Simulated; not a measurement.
# GaCl+ (doublet): PBE, BLYP, r2SCAN, B97M-V, PBE0, B3LYP, wB97M-V, B2PLYP over vertical gaps between states, def2-QZVPP

Aim: run GaCl+ (doublet) with these functionals over vertical gaps between states, and hold them against the top wave-function level at the same points.

Program: an electronic-structure code, Gaussian basis. Level of theory: def2-QZVPP, all electrons in the functionals, frozen cores in the correlation of double hybrids and RPA. These are calculated values, not measurements.

To be run: PBE, BLYP, r2SCAN, B97M-V, PBE0, B3LYP, wB97M-V, B2PLYP, at charge 1, doublet; charge 1, quartet.

4 further runs of the same task are left out: 4 set aside as unsound or not needed.

## 1. The system

The geometry is a PBE0/def2-TZVP stationary point (not a proven minimum). No spin-orbit coupling is included. The filled d shell of Ga may be among the frozen orbitals whatever the setting's name suggests; the logs give the count.

2 atoms, charge 1, spin multiplicity 2.

Atoms are counted from 1 here; the program's logs count them from 0.

Bond lengths: Cl1–Ga2 2.089 Å.

Coordinates:

```xyz
2
ClGa
Cl    0.00000    0.00000    0.00000
Ga    0.00000    0.00000    2.08860
```

No dispersion term is added; B97M-V, wB97M-V hold VV10 nonlocal correlation. B3LYP takes the VWN-RPA correlation.

The geometry shown and the zero of energy belong to the point charge 1, doublet. The yardstick, RCCSD(T), and other wave-function levels (R restricted, U unrestricted, valence and pair active spaces) come from earlier runs.

## 2. PBE, charge 1, doublet

Input file in.yaml:

```yaml
crystal:
  periodic: [false, false, false]
  atoms:
    - {symbol: Cl, position_ang: [0.000000, 0.000000, 0.000000]}
    - {symbol: Ga, position_ang: [0.000000, 0.000000, 2.088600]}
basis:
  gaussian: {orbitals: "def2-QZVPP.json"}
total_charge: 1
magnetization: {spin_polarized: true, initial_magnetization: 1}
hamiltonian: {xc: {name: PBE}}
output: {orbitals: {seedname: orbitals}}
```

Launch:

```bash
> dft run in.yaml --threads 1 --pin off --events-out ev --progress --plain --max-ram 2393MiB
```

The log of the run:

```text
Functional definition: PBE
  name "PBE"
  cite "Perdew, Burke & Ernzerhof, Phys. Rev. Lett. 77, 3865 (1996) doi:10.1103/PhysRevLett.77.3865"
  parent pbe
  parameter kappa = 0.804
  parameter beta = 0.06672455060314922
  exchange = pbe_x(kappa = kappa, mu = beta*pi^2/3)
  correlation = pbe_c(beta = beta)
839 factors; their error is unknown
mean field evaluation 1: about -64872.6972 eV, gradient 4.4e1 eV
mean field evaluation 2: about -64740.8748 eV, gradient 1.3e2 eV
mean field evaluation 4: about -64879.8382 eV, gradient 1.8e1 eV
mean field evaluation 8: about -64881.6958 eV, gradient 1.5e-1 eV
mean field evaluation 16: about -64881.6891 eV, gradient 1.3e-5 eV
mean field -64881.68910032 eV, -2384.3580960483 hartree, gradient 1.2e-5 eV, S^2 0.752589; 3 other end points of the search recorded, 0 dependent functions left out
reference -64881.68913720 eV, -2384.3580974036 hartree; 24, 23 occupied and 135, 136 virtual orbitals, 839 factors
Total energy: -64881.68913720 eV, -2384.3580974036 hartree
```

Run time: 8 s. Hardware: 1 thread of Arm Neoverse V2, shared host; peak memory 0.29 GiB.

From the report: ⟨S²⟩ of the determinant 0.753 (pure doublet: 0.75).

## 3. PBE, charge 1, quartet

in.yaml, as its differences from that of step 2:

```diff
@@ -8,3 +8,3 @@
 total_charge: 1
-magnetization: {spin_polarized: true, initial_magnetization: 1}
+magnetization: {spin_polarized: true, initial_magnetization: 3}
 hamiltonian: {xc: {name: PBE}}
```

Same command.

The log of the run:

```text
Functional definition: PBE
  name "PBE"
  cite "Perdew, Burke & Ernzerhof, Phys. Rev. Lett. 77, 3865 (1996) doi:10.1103/PhysRevLett.77.3865"
  parent pbe
  parameter kappa = 0.804
  parameter beta = 0.06672455060314922
  exchange = pbe_x(kappa = kappa, mu = beta*pi^2/3)
  correlation = pbe_c(beta = beta)
839 factors; their error is unknown
mean field evaluation 1: about -64872.3101 eV, gradient 3.0e1 eV
mean field evaluation 2: about -64864.4316 eV, gradient 5.3e1 eV
mean field evaluation 4: about -64875.6707 eV, gradient 5.9e0 eV
mean field evaluation 8: about -64875.7891 eV, gradient 3.5e-2 eV
mean field evaluation 16: about -64875.7821 eV, gradient 7.5e-5 eV
mean field evaluation 32: about -64875.1782 eV, gradient 9.1e0 eV
mean field evaluation 64: about -64875.7821 eV, gradient 2.7e-6 eV
mean field -64875.78206559 eV, -2384.1410165261 hartree, gradient 2.2e-5 eV, S^2 3.754505; 7 other end points of the search recorded, 0 dependent functions left out
reference -64875.78211085 eV, -2384.1410181894 hartree; 25, 22 occupied and 134, 137 virtual orbitals, 839 factors
Total energy: -64875.78211085 eV, -2384.1410181894 hartree
```

Wall time 16 s (1 thread of Arm Neoverse V2, shared host); peak memory 0.33 GiB.

From the report: ⟨S²⟩ of the determinant 3.755 (pure quartet: 3.75).

From charge 1, doublet: +5.907 eV.

## 4. BLYP, charge 1, doublet

in.yaml, as its differences from that of step 3:

```diff
@@ -8,4 +8,3 @@
 total_charge: 1
-magnetization: {spin_polarized: true, initial_magnetization: 3}
-hamiltonian: {xc: {name: PBE}}
-output: {orbitals: {seedname: orbitals}}
+magnetization: {spin_polarized: true, initial_magnetization: 1}
+hamiltonian: {xc: {name: BLYP}}
```

Launched as before.

The log of the run:

```text
Functional definition: BLYP
  name "BLYP"
  cite "Becke, Phys. Rev. A 38, 3098 (1988) doi:10.1103/PhysRevA.38.3098"
  cite "Lee, Yang & Parr, Phys. Rev. B 37, 785 (1988) doi:10.1103/PhysRevB.37.785"
  parameter beta = 0.0042
  parameter a = 0.04918
  parameter b = 0.132
  parameter c = 0.2533
  parameter d = 0.349
  exchange = b88_x(beta = beta)
  correlation = lyp_c(a = a, b = b, c = c, d = d)
839 factors; their error is unknown
mean field evaluation 1: about -64887.4033 eV, gradient 4.6e1 eV
mean field evaluation 2: about -64748.9109 eV, gradient 1.4e2 eV
mean field evaluation 4: about -64894.5326 eV, gradient 2.0e1 eV
mean field evaluation 8: about -64896.8822 eV, gradient 1.6e-1 eV
mean field evaluation 16: about -64896.8749 eV, gradient 1.4e-5 eV
mean field -64896.87487115 eV, -2384.9161628329 hartree, gradient 1.3e-5 eV, S^2 0.752052; 3 other end points of the search recorded, 0 dependent functions left out
reference -64896.87513456 eV, -2384.9161725131 hartree; 24, 23 occupied and 135, 136 virtual orbitals, 839 factors
Total energy: -64896.87513456 eV, -2384.9161725131 hartree
```

Run time: 9 s. Hardware: 1 thread of Arm Neoverse V2, shared host; peak memory 0.28 GiB.

From the report: ⟨S²⟩ of the determinant 0.752 (pure doublet: 0.75).

## 5. BLYP, charge 1, quartet

in.yaml, as its differences from that of step 4:

```diff
@@ -8,3 +8,3 @@
 total_charge: 1
-magnetization: {spin_polarized: true, initial_magnetization: 1}
+magnetization: {spin_polarized: true, initial_magnetization: 3}
 hamiltonian: {xc: {name: BLYP}}
```

Same command.

The log of the run:

```text
Functional definition: BLYP
  name "BLYP"
  cite "Becke, Phys. Rev. A 38, 3098 (1988) doi:10.1103/PhysRevA.38.3098"
  cite "Lee, Yang & Parr, Phys. Rev. B 37, 785 (1988) doi:10.1103/PhysRevB.37.785"
  parameter beta = 0.0042
  parameter a = 0.04918
  parameter b = 0.132
  parameter c = 0.2533
  parameter d = 0.349
  exchange = b88_x(beta = beta)
  correlation = lyp_c(a = a, b = b, c = c, d = d)
839 factors; their error is unknown
mean field evaluation 1: about -64887.2955 eV, gradient 3.1e1 eV
mean field evaluation 2: about -64878.2689 eV, gradient 5.6e1 eV
mean field evaluation 4: about -64890.7699 eV, gradient 4.9e0 eV
mean field evaluation 8: about -64890.8487 eV, gradient 2.4e-2 eV
mean field evaluation 16: about -64890.8413 eV, gradient 3.4e-5 eV
mean field evaluation 32: about -64888.1667 eV, gradient 9.3e0 eV
mean field evaluation 64: about -64890.6405 eV, gradient 3.7e-4 eV
mean field -64890.84131857 eV, -2384.6944338654 hartree, gradient 1.2e-5 eV, S^2 3.753494; 7 other end points of the search recorded, 0 dependent functions left out
reference -64890.84158830 eV, -2384.6944437780 hartree; 25, 22 occupied and 134, 137 virtual orbitals, 839 factors
Total energy: -64890.84158830 eV, -2384.6944437780 hartree
```

Wall time 17 s (1 thread of Arm Neoverse V2, shared host); peak memory 0.33 GiB.

From the report: ⟨S²⟩ of the determinant 3.753 (pure quartet: 3.75).

From charge 1, doublet: +6.034 eV.

## 6. r2SCAN, charge 1, doublet

in.yaml, as its differences from that of step 5:

```diff
@@ -8,3 +8,3 @@
 total_charge: 1
-magnetization: {spin_polarized: true, initial_magnetization: 3}
-hamiltonian: {xc: {name: BLYP}}
+magnetization: {spin_polarized: true, initial_magnetization: 1}
+hamiltonian: {xc: {name: r2SCAN}}
```

Launched as before.

The log of the run:

```text
Functional definition: r2SCAN
  name "r2SCAN"
  cite "Furness, Kaplan, Ning, Perdew & Sun, J. Phys. Chem. Lett. 11, 8208 (2020) doi:10.1021/acs.jpclett.0c02405"
  cite "Furness, Kaplan, Ning, Perdew & Sun, J. Phys. Chem. Lett. 11, 9248 (2020) doi:10.1021/acs.jpclett.0c03077"
  parent r2scan
  parameter k0 = 0.174
  parameter k1 = 0.065
  parameter a1 = 4.9479
  exchange = r2scan_x(k0 = k0, k1 = k1, a1 = a1)
  correlation = r2scan_c
839 factors; their error is unknown
mean field evaluation 1: about -64885.7821 eV, gradient 4.0e1 eV
mean field evaluation 2: about -64795.5973 eV, gradient 1.1e2 eV
mean field evaluation 4: about -64892.7294 eV, gradient 1.1e1 eV
mean field evaluation 8: about -64893.3916 eV, gradient 7.8e-2 eV
mean field evaluation 16: about -64893.3821 eV, gradient 4.8e-5 eV
mean field -64893.38213702 eV, -2384.7878072213 hartree, gradient 4.8e-5 eV, S^2 0.755792; 0 other end points of the search recorded, 0 dependent functions left out
reference -64893.38214967 eV, -2384.7878076859 hartree; 24, 23 occupied and 135, 136 virtual orbitals, 839 factors
Total energy: -64893.38214967 eV, -2384.7878076859 hartree
```

Run time: 8.5 s. Hardware: 1 thread of Arm Neoverse V2, shared host.

From the report: ⟨S²⟩ of the determinant 0.756 (pure doublet: 0.75).

## 7. r2SCAN, charge 1, quartet

in.yaml, as its differences from that of step 6:

```diff
@@ -8,3 +8,3 @@
 total_charge: 1
-magnetization: {spin_polarized: true, initial_magnetization: 1}
+magnetization: {spin_polarized: true, initial_magnetization: 3}
 hamiltonian: {xc: {name: r2SCAN}}
```

Launched as before.

The log of the run:

```text
Functional definition: r2SCAN
  name "r2SCAN"
  cite "Furness, Kaplan, Ning, Perdew & Sun, J. Phys. Chem. Lett. 11, 8208 (2020) doi:10.1021/acs.jpclett.0c02405"
  cite "Furness, Kaplan, Ning, Perdew & Sun, J. Phys. Chem. Lett. 11, 9248 (2020) doi:10.1021/acs.jpclett.0c03077"
  parent r2scan
  parameter k0 = 0.174
  parameter k1 = 0.065
  parameter a1 = 4.9479
  exchange = r2scan_x(k0 = k0, k1 = k1, a1 = a1)
  correlation = r2scan_c
839 factors; their error is unknown
mean field evaluation 1: about -64884.9231 eV, gradient 2.5e1 eV
mean field evaluation 2: about -64883.0539 eV, gradient 3.4e1 eV
mean field evaluation 4: about -64887.5151 eV, gradient 2.5e0 eV
mean field evaluation 8: about -64887.5175 eV, gradient 2.0e-1 eV
mean field evaluation 16: about -64887.5175 eV, gradient 4.4e-5 eV
mean field evaluation 32: about -64884.9231 eV, gradient 2.5e1 eV
mean field evaluation 64: about -64887.5175 eV, gradient 5.7e-6 eV
mean field evaluation 96: about -64887.4329 eV, gradient 3.7e0 eV
mean field -64887.73741924 eV, -2384.5803676690 hartree, gradient 1.4e-5 eV, S^2 3.759010; 7 other end points of the search recorded, 0 dependent functions left out
reference -64887.73743817 eV, -2384.5803683645 hartree; 25, 22 occupied and 134, 137 virtual orbitals, 839 factors
Total energy: -64887.73743817 eV, -2384.5803683645 hartree
```

It took 52 s on 1 thread of Arm Neoverse V2, shared host; peak memory 0.35 GiB.

From the report: ⟨S²⟩ of the determinant 3.759 (pure quartet: 3.75).

From charge 1, doublet: +5.645 eV.

## 8. B97M-V, charge 1, doublet

in.yaml, as its differences from that of step 7:

```diff
@@ -8,3 +8,3 @@
 total_charge: 1
-magnetization: {spin_polarized: true, initial_magnetization: 3}
-hamiltonian: {xc: {name: r2SCAN}}
+magnetization: {spin_polarized: true, initial_magnetization: 1}
+hamiltonian: {xc: {name: B97M-V}}
```

The command is unchanged.

The log of the run:

```text
Functional definition: B97M-V
  name "B97M-V"
  cite "Mardirossian & Head-Gordon, J. Chem. Phys. 142, 074111 (2015) doi:10.1063/1.4907719"
  cite "Becke, J. Chem. Phys. 107, 8554 (1997) doi:10.1063/1.475007"
  cite "Vydrov & Van Voorhis, J. Chem. Phys. 133, 244103 (2010) doi:10.1063/1.3521275"
  # Of w^i u^j: cxij and so on, Table III.
  parameter cx00 = 1.000
  parameter cx01 = 1.308
  parameter cx02 = 1.901
  parameter cx10 = 0.416
  parameter cx11 = 3.070
  parameter css00 = 1.000
  parameter css02 = -1.855
  parameter css10 = -5.668
  parameter css32 = -20.497
  parameter css42 = -20.364
  parameter cos00 = 1.000
  parameter cos01 = 1.573
  parameter cos03 = -6.298
  parameter cos10 = 2.535
  parameter cos32 = -6.427
  parameter b = 6.0
  parameter c = 0.01
  gx(w, u) = cx00 + cx01*u + cx02*u^2 + (cx10 + cx11*u)*w
  gss(w, u) = css00 + css02*u^2 + css10*w + (css32*w^3 + css42*w^4)*u^2
  gos(w, u) = cos00 + cos01*u + cos03*u^3 + cos10*w + cos32*w^3*u^2
  exchange = spin_sum(e_x_unif_s*gx(b97_w, b97_u_x))
  correlation = spin_sum(e_c_pw_mod_same_spin*gss(b97_w, b97_u_same))
      + integral(e_c_pw_mod_opposite_spin*gos(b97_w_opposite, b97_u_opposite)) + vv10(b, c)
839 factors; their error is unknown
mean field evaluation 1: about -64873.6161 eV, gradient 3.8e1 eV
mean field evaluation 2: about -64785.1142 eV, gradient 1.1e2 eV
mean field evaluation 4: about -64880.5883 eV, gradient 9.9e0 eV
mean field evaluation 8: about -64881.1120 eV, gradient 6.0e-2 eV
mean field evaluation 16: about -64881.1065 eV, gradient 1.5e-5 eV
mean field -64881.10646035 eV, -2384.3366844242 hartree, gradient 1.4e-5 eV, S^2 0.752503; 3 other end points of the search recorded, 0 dependent functions left out
reference -64881.10651382 eV, -2384.3366863895 hartree; 24, 23 occupied and 135, 136 virtual orbitals, 839 factors
Total energy: -64881.10651382 eV, -2384.3366863895 hartree
```

Run time: 23 s. Hardware: 1 thread of Arm Neoverse V2, shared host; peak memory 0.38 GiB.

From the report: ⟨S²⟩ of the determinant 0.753 (pure doublet: 0.75).

## 9. B97M-V, charge 1, quartet

in.yaml, as its differences from that of step 8:

```diff
@@ -8,3 +8,3 @@
 total_charge: 1
-magnetization: {spin_polarized: true, initial_magnetization: 1}
+magnetization: {spin_polarized: true, initial_magnetization: 3}
 hamiltonian: {xc: {name: B97M-V}}
```

Same command.

The log of the run:

```text
Functional definition: B97M-V
  name "B97M-V"
  cite "Mardirossian & Head-Gordon, J. Chem. Phys. 142, 074111 (2015) doi:10.1063/1.4907719"
  cite "Becke, J. Chem. Phys. 107, 8554 (1997) doi:10.1063/1.475007"
  cite "Vydrov & Van Voorhis, J. Chem. Phys. 133, 244103 (2010) doi:10.1063/1.3521275"
  # Of w^i u^j: cxij and so on, Table III.
  parameter cx00 = 1.000
  parameter cx01 = 1.308
  parameter cx02 = 1.901
  parameter cx10 = 0.416
  parameter cx11 = 3.070
  parameter css00 = 1.000
  parameter css02 = -1.855
  parameter css10 = -5.668
  parameter css32 = -20.497
  parameter css42 = -20.364
  parameter cos00 = 1.000
  parameter cos01 = 1.573
  parameter cos03 = -6.298
  parameter cos10 = 2.535
  parameter cos32 = -6.427
  parameter b = 6.0
  parameter c = 0.01
  gx(w, u) = cx00 + cx01*u + cx02*u^2 + (cx10 + cx11*u)*w
  gss(w, u) = css00 + css02*u^2 + css10*w + (css32*w^3 + css42*w^4)*u^2
  gos(w, u) = cos00 + cos01*u + cos03*u^3 + cos10*w + cos32*w^3*u^2
  exchange = spin_sum(e_x_unif_s*gx(b97_w, b97_u_x))
  correlation = spin_sum(e_c_pw_mod_same_spin*gss(b97_w, b97_u_same))
      + integral(e_c_pw_mod_opposite_spin*gos(b97_w_opposite, b97_u_opposite)) + vv10(b, c)
839 factors; their error is unknown
mean field evaluation 1: about -64872.4355 eV, gradient 2.3e1 eV
mean field evaluation 2: about -64870.4578 eV, gradient 3.2e1 eV
mean field evaluation 4: about -64874.8643 eV, gradient 2.7e0 eV
mean field evaluation 8: about -64874.8699 eV, gradient 9.2e-2 eV
mean field evaluation 16: about -64875.0719 eV, gradient 7.5e-2 eV
mean field evaluation 32: about -64874.8699 eV, gradient 3.2e-4 eV
mean field evaluation 64: about -64875.0736 eV, gradient 5.1e-6 eV
mean field -64875.07358325 eV, -2384.1149802800 hartree, gradient 1.9e-5 eV, S^2 3.755617; 7 other end points of the search recorded, 0 dependent functions left out
reference -64875.07364732 eV, -2384.1149826349 hartree; 25, 22 occupied and 134, 137 virtual orbitals, 839 factors
Total energy: -64875.07364732 eV, -2384.1149826349 hartree
```

It took 64 s on 1 thread of Arm Neoverse V2, shared host; peak memory 0.41 GiB.

From the report: ⟨S²⟩ of the determinant 3.756 (pure quartet: 3.75).

From charge 1, doublet: +6.033 eV.

## 10. PBE0, charge 1, doublet

in.yaml, as its differences from that of step 9:

```diff
@@ -8,3 +8,4 @@
 total_charge: 1
-magnetization: {spin_polarized: true, initial_magnetization: 3}
-hamiltonian: {xc: {name: B97M-V}}
+magnetization: {spin_polarized: true, initial_magnetization: 1}
+hamiltonian: {xc: {name: PBE0}}
+output: {orbitals: {seedname: orbitals}}
```

Same command.

The log of the run:

```text
Functional definition: PBE0
  name "PBE0"
  cite "Adamo & Barone, J. Chem. Phys. 110, 6158 (1999) doi:10.1063/1.478522"
  cite "Perdew, Burke & Ernzerhof, Phys. Rev. Lett. 77, 3865 (1996) doi:10.1103/PhysRevLett.77.3865"
  parent pbe
  parameter a = 0.25
  parameter kappa = 0.804
  parameter beta = 0.06672455060314922
  exchange = (1 - a)*pbe_x(kappa = kappa, mu = beta*pi^2/3) + a*exact_x
  correlation = pbe_c(beta = beta)
942 factors; their error is unknown
mean field evaluation 1: about -64876.6986 eV, gradient 3.6e1 eV
mean field evaluation 2: about -64825.3907 eV, gradient 9.6e1 eV
mean field evaluation 4: about -64883.2540 eV, gradient 5.6e0 eV
mean field evaluation 8: about -64883.4125 eV, gradient 4.7e-2 eV
mean field evaluation 16: about -64883.5787 eV, gradient 2.9e-5 eV
mean field -64883.57868039 eV, -2384.4275368351 hartree, gradient 2.9e-5 eV, S^2 0.755183; 0 other end points of the search recorded, 0 dependent functions left out
reference -64883.57870774 eV, -2384.4275378402 hartree; 24, 23 occupied and 135, 136 virtual orbitals, 942 factors
Total energy: -64883.57870774 eV, -2384.4275378402 hartree
```

It took 5.5 s on 1 thread of Arm Neoverse V2, shared host; peak memory 0.35 GiB.

From the report: ⟨S²⟩ of the determinant 0.755 (pure doublet: 0.75).

## 11. PBE0, charge 1, quartet

in.yaml, as its differences from that of step 10:

```diff
@@ -8,3 +8,3 @@
 total_charge: 1
-magnetization: {spin_polarized: true, initial_magnetization: 1}
+magnetization: {spin_polarized: true, initial_magnetization: 3}
 hamiltonian: {xc: {name: PBE0}}
```

The command is unchanged.

The log of the run:

```text
Functional definition: PBE0
  name "PBE0"
  cite "Adamo & Barone, J. Chem. Phys. 110, 6158 (1999) doi:10.1063/1.478522"
  cite "Perdew, Burke & Ernzerhof, Phys. Rev. Lett. 77, 3865 (1996) doi:10.1103/PhysRevLett.77.3865"
  parent pbe
  parameter a = 0.25
  parameter kappa = 0.804
  parameter beta = 0.06672455060314922
  exchange = (1 - a)*pbe_x(kappa = kappa, mu = beta*pi^2/3) + a*exact_x
  correlation = pbe_c(beta = beta)
942 factors; their error is unknown
mean field evaluation 1: about -64875.4507 eV, gradient 2.2e1 eV
mean field evaluation 2: about -64875.6603 eV, gradient 2.4e1 eV
mean field evaluation 4: about -64877.5005 eV, gradient 1.5e0 eV
mean field evaluation 8: about -64877.5073 eV, gradient 2.0e-2 eV
mean field evaluation 16: about -64877.6725 eV, gradient 1.6e-4 eV
mean field evaluation 32: about -64877.4565 eV, gradient 1.8e0 eV
mean field -64877.88416742 eV, -2384.2182673433 hartree, gradient 3.3e-6 eV, S^2 3.755988; 4 other end points of the search recorded, 0 dependent functions left out
reference -64877.88420183 eV, -2384.2182686077 hartree; 25, 22 occupied and 134, 137 virtual orbitals, 942 factors
Total energy: -64877.88420183 eV, -2384.2182686077 hartree
```

It took 24 s on 1 thread of Arm Neoverse V2, shared host; peak memory 0.39 GiB.

From the report: ⟨S²⟩ of the determinant 3.756 (pure quartet: 3.75).

From charge 1, doublet: +5.695 eV.

## 12. B3LYP, charge 1, doublet

in.yaml, as its differences from that of step 11:

```diff
@@ -8,4 +8,3 @@
 total_charge: 1
-magnetization: {spin_polarized: true, initial_magnetization: 3}
-hamiltonian: {xc: {name: PBE0}}
-output: {orbitals: {seedname: orbitals}}
+magnetization: {spin_polarized: true, initial_magnetization: 1}
+hamiltonian: {xc: {name: B3LYP}}
```

Same command.

The log of the run:

```text
Functional definition: B3LYP
  name "B3LYP"
  cite "Stephens, Devlin, Chabalowski & Frisch, J. Phys. Chem. 98, 11623 (1994) doi:10.1021/j100096a001"
  cite "Becke, Phys. Rev. A 38, 3098 (1988) doi:10.1103/PhysRevA.38.3098"
  cite "Lee, Yang & Parr, Phys. Rev. B 37, 785 (1988) doi:10.1103/PhysRevB.37.785"
  cite "Vosko, Wilk & Nusair, Can. J. Phys. 58, 1200 (1980) doi:10.1139/p80-159"
  parameter a0 = 0.2
  parameter ax = 0.72
  parameter ac = 0.81
  exchange = (1 - a0 - ax)*slater_x + ax*b88_x + a0*exact_x
  correlation = (1 - ac)*vwn_rpa_c + ac*lyp_c
924 factors; their error is unknown
mean field evaluation 1: about -64888.7993 eV, gradient 3.9e1 eV
mean field evaluation 2: about -64817.3942 eV, gradient 1.1e2 eV
mean field evaluation 4: about -64895.9245 eV, gradient 7.7e0 eV
mean field evaluation 8: about -64896.2492 eV, gradient 5.5e-2 eV
mean field evaluation 16: about -64896.3804 eV, gradient 1.4e-5 eV
mean field -64896.38037569 eV, -2384.8979904601 hartree, gradient 1.4e-5 eV, S^2 0.753989; 0 other end points of the search recorded, 0 dependent functions left out
reference -64896.38057311 eV, -2384.8979977152 hartree; 24, 23 occupied and 135, 136 virtual orbitals, 924 factors
Total energy: -64896.38057311 eV, -2384.8979977152 hartree
```

It took 6.5 s on 1 thread of Arm Neoverse V2, shared host; peak memory 0.35 GiB.

From the report: ⟨S²⟩ of the determinant 0.754 (pure doublet: 0.75).

(Continued in part 2 of 2.)
